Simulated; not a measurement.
LuCd: convergence with ecutfock ratio

LuCd:

```
Lu Cd
1.0
     3.64099    0.00000    0.00000
     0.00000    3.64099    0.00000
     0.00000    0.00000    3.64099
Lu Cd
1 1
Direct
  0.50000 0.50000 0.50000
  0.00000 0.00000 0.00000
```

The cell comes from a database or a generator and needn't be the stable form of this composition.

* Program: an electronic-structure code
* Task: convergence study
* Functional: HSE06
* Potentials or basis: built-in PAW
* Cutoff: 420 eV
* Density cutoff: 1680 eV
* k mesh: 4 × 4 × 4
* Occupations: methfessel-paxton, width 0.1 eV
* Spin: no spin polarisation

These are the settings of the first run; the series varies ecutfock ratio, with any setting tied to it.

Hardware: 2 threads of Arm Neoverse V1, on a shared host.

```
ecutfock ratio  energy less the tightest run, at zero smearing (meV/atom)  SCF cycles  CPU time (s)  peak memory (GiB)
             1                                                      66.19          26            32               0.66
             2                                                       0.13          26            37               0.81
             3                                                       0.00          26            39               0.85
             4                                                       0.00          26            38               0.85
```

Against the tightest run, the energy stays within 1 meV/atom from 2 on. The tightest run that finished is the yardstick and may itself not be fully converged.

Caveat, for the tightest run too: the k mesh is coarse (spacing up to 0.43 Å⁻¹), so the values aren't converged, least of all with exact exchange. The run has no spin-orbit coupling, so splittings on Lu are missing.
